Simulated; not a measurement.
# C₂H₈AlFSi: one molecule under many settings, part 2 of 2

Gaussian basis; the settings change from run to run.

## (6) B2GP-PLYP/6-31G*

Contents of in.yaml:

```yaml
crystal:
  periodic: [false, false, false]
  atoms:
    - {symbol: F, position_ang: [0.248526, 0.852335, -1.961606]}
    - {symbol: C, position_ang: [-0.830886, 0.701510, 0.999566]}
    - {symbol: C, position_ang: [-0.099251, -0.412152, 0.814276]}
    - {symbol: Al, position_ang: [-1.131431, 0.096412, -1.395725]}
    - {symbol: Si, position_ang: [1.727083, -0.431784, 0.347073]}
    - {symbol: H, position_ang: [-0.423289, 1.688834, 0.795426]}
    - {symbol: H, position_ang: [-1.841819, 0.673528, 1.395287]}
    - {symbol: H, position_ang: [-0.561963, -1.364435, 1.070239]}
    - {symbol: H, position_ang: [-1.219656, -1.471015, -1.607311]}
    - {symbol: H, position_ang: [-2.426177, 1.003615, -1.270893]}
    - {symbol: H, position_ang: [1.958829, -1.252701, -0.862264]}
    - {symbol: H, position_ang: [2.209322, 0.958183, 0.190022]}
    - {symbol: H, position_ang: [2.411114, -1.077132, 1.500911]}
basis:
  gaussian: {orbitals: "6-31G*"}
hamiltonian: {xc: {name: B2GP-PLYP}}
output: {forces: true}
```

The run is started by

```sh
> dft run in.yaml --threads 4 --pin off --events-out ev --progress --plain --max-ram 10444MiB
```

Output, cut to the lines that bear on the results:

```text
Functional definition: B2GP-PLYP
  name "B2GP-PLYP"
  cite "Karton, Tarnopolsky, Lamère, Schatz & Martin, J. Phys. Chem. A 112, 12868 (2008) doi:10.1021/jp801805p"
  cite "Becke, Phys. Rev. A 38, 3098 (1988) doi:10.1103/PhysRevA.38.3098"
  cite "Lee, Yang & Parr, Phys. Rev. B 37, 785 (1988) doi:10.1103/PhysRevB.37.785"
[...]
997 factors; integrals over basis functions are off by at most 9.7e-4 eV
[...]
mean field -19373.67272693 eV, -711.9693407675 hartree, gradient 7.7e-6 eV, S^2 0.000000; 0 other end points of the search recorded, 0 dependent functions left out
13 core orbitals not correlated: weight in the atoms' cores, before any rotation towards them, 1.000 or more for the frozen orbitals, at most 0.000 for the correlated occupied ones
reference -19373.67286521 eV, -711.9693458493 hartree; 15, 15 occupied and 71, 71 virtual orbitals, 997 factors
[...]
Atom 3 at    -1.131431     0.096412    -1.395725 Å, force    -0.231587    -0.078109    -0.099514 eV/Å
Atom 4 at     1.727083    -0.431784     0.347073 Å, force     0.267259    -0.009326    -0.065131 eV/Å
Atom 5 at    -0.423289     1.688834     0.795426 Å, force    -0.044024    -0.035466     0.031465 eV/Å
Atom 6 at    -1.841819     0.673528     1.395287 Å, force     0.034005     0.033667    -0.009680 eV/Å
Atom 7 at    -0.561963    -1.364435     1.070239 Å, force     0.004108     0.038612     0.012145 eV/Å
Atom 8 at    -1.219656    -1.471015    -1.607311 Å, force    -0.021308     0.004049    -0.019666 eV/Å
Atom 9 at    -2.426177     1.003615    -1.270893 Å, force     0.001316    -0.008853    -0.013911 eV/Å
Atom 10 at     1.958829    -1.252701    -0.862264 Å, force    -0.004998     0.058229     0.096708 eV/Å
Atom 11 at     2.209322     0.958183     0.190022 Å, force    -0.025145    -0.094929     0.023043 eV/Å
Atom 12 at     2.411114    -1.077132     1.500911 Å, force    -0.023066     0.041051    -0.068232 eV/Å
Dipole moment:    -0.045391    -0.080875     0.663955 e Å
```

Run time: 3.7 s. Hardware: 4 threads of Arm Neoverse V2, shared host.

Largest force 0.407 eV/Å, dipole 3.22 D.

## (7) SPW92/def2-mTZVP

Options: the search for lower states set to full.

Edit in.yaml of step 6 so:

```diff
@@ -17,4 +17,4 @@
 basis:
-  gaussian: {orbitals: "6-31G*"}
-hamiltonian: {xc: {name: B2GP-PLYP}}
-output: {forces: true}
+  gaussian: {orbitals: def2-mTZVP}
+hamiltonian: {xc: {name: SPW92}}
+scf: {lower_state_search: full}
```

Same command.

Output:

```text
Functional definition: SPW92
  name "SPW92"
  cite "Dirac, Proc. Camb. Phil. Soc. 26, 376 (1930) doi:10.1017/S0305004100016108"
  cite "Slater, Phys. Rev. 81, 385 (1951) doi:10.1103/PhysRev.81.385"
  cite "Perdew & Wang, Phys. Rev. B 45, 13244 (1992) doi:10.1103/PhysRevB.45.13244"
  exchange = slater_x
  correlation = pw_c
1308 factors; their error is unknown
mean field evaluation 1: about -19288.6747 eV, gradient 7.1e1 eV
mean field evaluation 2: about -19263.3332 eV, gradient 1.3e2 eV
mean field evaluation 4: about -19299.2355 eV, gradient 1.2e1 eV
mean field evaluation 8: about -19299.4951 eV, gradient 3.6e-1 eV
mean field evaluation 16: about -19299.4535 eV, gradient 2.5e-4 eV
mean field -19299.45354017 eV, -709.2418359618 hartree, gradient 5.3e-5 eV, S^2 0.000000; 0 other end points of the search recorded, 0 dependent functions left out
reference -19299.45358749 eV, -709.2418377009 hartree; 28, 28 occupied and 97, 97 virtual orbitals, 1308 factors
Total energy: -19299.45358749 eV, -709.2418377009 hartree
```

Wall time 0.75 s (4 threads of Arm Neoverse V2, shared host).

## (8) PBEsol/def2-TZVPP

Set apart from the defaults: D4 dispersion.

Edit in.yaml of step 7 so:

```diff
@@ -17,4 +17,3 @@
 basis:
-  gaussian: {orbitals: def2-mTZVP}
-hamiltonian: {xc: {name: SPW92}}
-scf: {lower_state_search: full}
+  gaussian: {orbitals: def2-TZVPP}
+hamiltonian: {xc: {name: PBEsol}, dispersion: d4}
```

The command is unchanged.

Output:

```text
Functional definition: PBEsol
  name "PBEsol"
  cite "Perdew et al., Phys. Rev. Lett. 100, 136406 (2008) doi:10.1103/PhysRevLett.100.136406"
  cite "Perdew, Burke & Ernzerhof, Phys. Rev. Lett. 77, 3865 (1996) doi:10.1103/PhysRevLett.77.3865"
  parent pbesol
  exchange = pbesol_x
  correlation = pbesol_c
1545 factors; their error is unknown
mean field evaluation 1: about -19329.6579 eV, gradient 6.8e1 eV
mean field evaluation 2: about -19307.7073 eV, gradient 1.2e2 eV
mean field evaluation 4: about -19339.5137 eV, gradient 1.1e1 eV
mean field evaluation 8: about -19339.7115 eV, gradient 5.2e-2 eV
mean field evaluation 16: about -19339.6785 eV, gradient 4.8e-5 eV
mean field -19339.67850068 eV, -710.7200759951 hartree, gradient 4.8e-5 eV, S^2 0.000000; 0 other end points of the search recorded, 0 dependent functions left out
reference -19339.67855287 eV, -710.7200779129 hartree; 28, 28 occupied and 261, 261 virtual orbitals, 1545 factors
Total energy: -19339.78406963 eV, -710.7239555824 hartree
```

It took 2.1 s on 4 threads of Arm Neoverse V2, shared host; peak memory 0.41 GiB.

## (9) B97M-V/cc-pVTZ-DK

Set apart from the defaults: unrestricted orbitals, high accuracy.

Edit in.yaml of step 8 so:

```diff
@@ -17,3 +17,5 @@
 basis:
-  gaussian: {orbitals: def2-TZVPP}
-hamiltonian: {xc: {name: PBEsol}, dispersion: d4}
+  gaussian: {orbitals: cc-pVTZ-DK}
+magnetization: {spin_polarized: true, initial_magnetization: 0}
+hamiltonian: {xc: {name: B97M-V}}
+accuracy: high
```

Launched as before.

Output, cut to the lines that bear on the results:

```text
Functional definition: B97M-V
  name "B97M-V"
  cite "Mardirossian & Head-Gordon, J. Chem. Phys. 142, 074111 (2015) doi:10.1063/1.4907719"
  cite "Becke, J. Chem. Phys. 107, 8554 (1997) doi:10.1063/1.475007"
  cite "Vydrov & Van Voorhis, J. Chem. Phys. 133, 244103 (2010) doi:10.1063/1.3521275"
  # Of w^i u^j: cxij and so on, Table III.
[...]
  gx(w, u) = cx00 + cx01*u + cx02*u^2 + (cx10 + cx11*u)*w
  gss(w, u) = css00 + css02*u^2 + css10*w + (css32*w^3 + css42*w^4)*u^2
  gos(w, u) = cos00 + cos01*u + cos03*u^3 + cos10*w + cos32*w^3*u^2
[...]
      + integral(e_c_pw_mod_opposite_spin*gos(b97_w_opposite, b97_u_opposite)) + vv10(b, c)
4875 factors; integrals over basis functions are off by at most 5.3e-9 eV
[...]
mean field -19426.27946150 eV, -713.9026026051 hartree, gradient 2.7e-8 eV, S^2 0.000000; 0 other end points of the search recorded, 0 dependent functions left out
reference -19426.27946923 eV, -713.9026028892 hartree; 28, 28 occupied and 242, 242 virtual orbitals, 4875 factors
Total energy: -19426.27946923 eV, -713.9026028892 hartree
Relativity: scalar
```

Run time: 77 s. Hardware: 4 threads of Arm Neoverse V2, shared host; peak memory 3.1 GiB.

⟨S²⟩ 0.000.

## (10) wPBEh/cc-pVTZ-DK

Options: atoms shaken by 0.03 Å, density fitting with def2-universal-jkfit, a grid of angular degree 23.

Contents of in.yaml:

```yaml
crystal:
  periodic: [false, false, false]
  atoms:
    - {symbol: F, position_ang: [0.276064, 0.862354, -1.983684]}
    - {symbol: C, position_ang: [-0.815485, 0.694392, 0.999930]}
    - {symbol: C, position_ang: [-0.103999, -0.410072, 0.846044]}
    - {symbol: Al, position_ang: [-1.108610, 0.147083, -1.400625]}
    - {symbol: Si, position_ang: [1.802690, -0.431206, 0.307812]}
    - {symbol: H, position_ang: [-0.407923, 1.669980, 0.759596]}
    - {symbol: H, position_ang: [-1.867757, 0.640964, 1.394538]}
    - {symbol: H, position_ang: [-0.568702, -1.373124, 1.108417]}
    - {symbol: H, position_ang: [-1.220801, -1.468428, -1.573835]}
    - {symbol: H, position_ang: [-2.416228, 0.992965, -1.272772]}
    - {symbol: H, position_ang: [1.950879, -1.272702, -0.861817]}
    - {symbol: H, position_ang: [2.151995, 0.961659, 0.176388]}
    - {symbol: H, position_ang: [2.446067, -1.039920, 1.486667]}
basis:
  gaussian: {orbitals: cc-pVTZ-DK, fitting: {mean_field: def2-universal-jkfit}, final_grid: {core_spheres: 8, valence_spheres: 7, degree: 23}}
hamiltonian: {xc: {name: wPBEh}}
output: {forces: true}
```

Launched as before.

Output, cut to the lines that bear on the results:

```text
Functional definition: wPBEh
  name "wPBEh"
  cite "Heyd, Scuseria & Ernzerhof, J. Chem. Phys. 118, 8207 (2003) doi:10.1063/1.1564060"
  cite "Krukau, Vydrov, Izmaylov & Scuseria, J. Chem. Phys. 125, 224106 (2006) doi:10.1063/1.2404663"
  cite "Heyd & Scuseria, J. Chem. Phys. 120, 7274 (2004) doi:10.1063/1.1668634"
  cite "Ernzerhof & Perdew, J. Chem. Phys. 109, 3313 (1998) doi:10.1063/1.476928"
  cite "Perdew, Burke & Ernzerhof, Phys. Rev. Lett. 77, 3865 (1996) doi:10.1103/PhysRevLett.77.3865"
  parent pbe
[...]
627 factors; integrals over basis functions are off by at most 1.1e0 eV
627 factors; integrals over basis functions are off by at most 1.8e-7 eV
[...]
mean field -19420.09177781 eV, -713.6752094235 hartree, gradient 4.8e-5 eV, S^2 0.000000; 0 other end points of the search recorded, 0 dependent functions left out
[...]
Atom 3 at    -1.108610     0.147083    -1.400625 Å, force    -0.318153    -1.108817     0.232926 eV/Å
Atom 4 at     1.802690    -0.431206     0.307812 Å, force    -1.948780    -0.245211     0.998450 eV/Å
Atom 5 at    -0.407923     1.669980     0.759596 Å, force    -0.079688     0.138893     0.118786 eV/Å
Atom 6 at    -1.867757     0.640964     1.394538 Å, force     1.145543     0.306175    -0.391482 eV/Å
Atom 7 at    -0.568702    -1.373124     1.108417 Å, force     0.213800     0.399901    -0.093288 eV/Å
Atom 8 at    -1.220801    -1.468428    -1.573835 Å, force     0.083586     0.486200    -0.007320 eV/Å
Atom 9 at    -2.416228     0.992965    -1.272772 Å, force    -0.204091     0.274665    -0.032615 eV/Å
Atom 10 at     1.950879    -1.272702    -0.861817 Å, force     0.215206    -0.265768    -0.524028 eV/Å
Atom 11 at     2.151995     0.961659     0.176388 Å, force     0.403592     0.665224    -0.204474 eV/Å
Atom 12 at     2.446067    -1.039920     1.486667 Å, force     0.279222    -0.109476     0.115634 eV/Å
Dipole moment:     0.069792    -0.058720     0.580923 e Å
```

It took 3 s on 4 threads of Arm Neoverse V2, shared host; peak memory 0.76 GiB.

Largest force 2.203 eV/Å, dipole 2.82 D.

## (11) The runs in one table

| level | charge | multiplicity | geometry | functions | energy (eV) | time |
| --- | --- | --- | --- | --- | --- | --- |
| RPA/6-31G | 0 | 1 | relaxed | 69 | -19352.223 | 1.4 s |
| rPW86-PBE/cc-pVDZ | 0 | 1 | relaxed | 118 | -19421.793 | 3.3 s |
| r2SCAN/pcseg-2 | 0 | 1 | shaken | 270 | -19395.409 | 3.6 s |
| SVWN5/pcseg-2 | 1 | 2 | relaxed | 270 | -19291.132 | 30 s |
| B2GP-PLYP/6-31G* | 0 | 1 | relaxed | 99 | -19380.146 | 3.7 s |
| SPW92/def2-mTZVP | 0 | 1 | relaxed | 125 | -19299.454 | 0.75 s |
| PBEsol/def2-TZVPP | 0 | 1 | relaxed | 289 | -19339.784 | 2.1 s |
| B97M-V/cc-pVTZ-DK | 0 | 1 | relaxed | 270 | -19426.279 | 77 s |
| wPBEh/cc-pVTZ-DK | 0 | 1 | shaken | 270 | -19420.092 | 3 s |

## (12) Results

What follows sums up all 2 parts.

| quantity | value |
| --- | --- |
| runs | 9 |
| quickest | SPW92/def2-mTZVP, 0.75 s |
| slowest | B97M-V/cc-pVTZ-DK, 77 s |
| spread of total energies, same state and geometry | 126.8 eV |
| dipole, same state and geometry | 2.93 to 3.22 D |

What this shows: B97M-V/cc-pVTZ-DK took 103 times as long as SPW92/def2-mTZVP. The jobs differ in tasks and options as well as level. Total energies at one charge and spin differ by 127 eV between levels, so only differences within one level mean anything. Some of these runs are scalar-relativistic and others not, which shifts the totals of all-electron atoms past neon by eV; core potentials, where a basis has them, take the core out of the total altogether. At the PBE0-D4/def2-TZVP geometry and in the same state, runs without warnings or point charges leave forces up to 1.58 eV/Å (rPW86-PBE/cc-pVDZ), against 2.5 eV/Å where the atoms were moved.
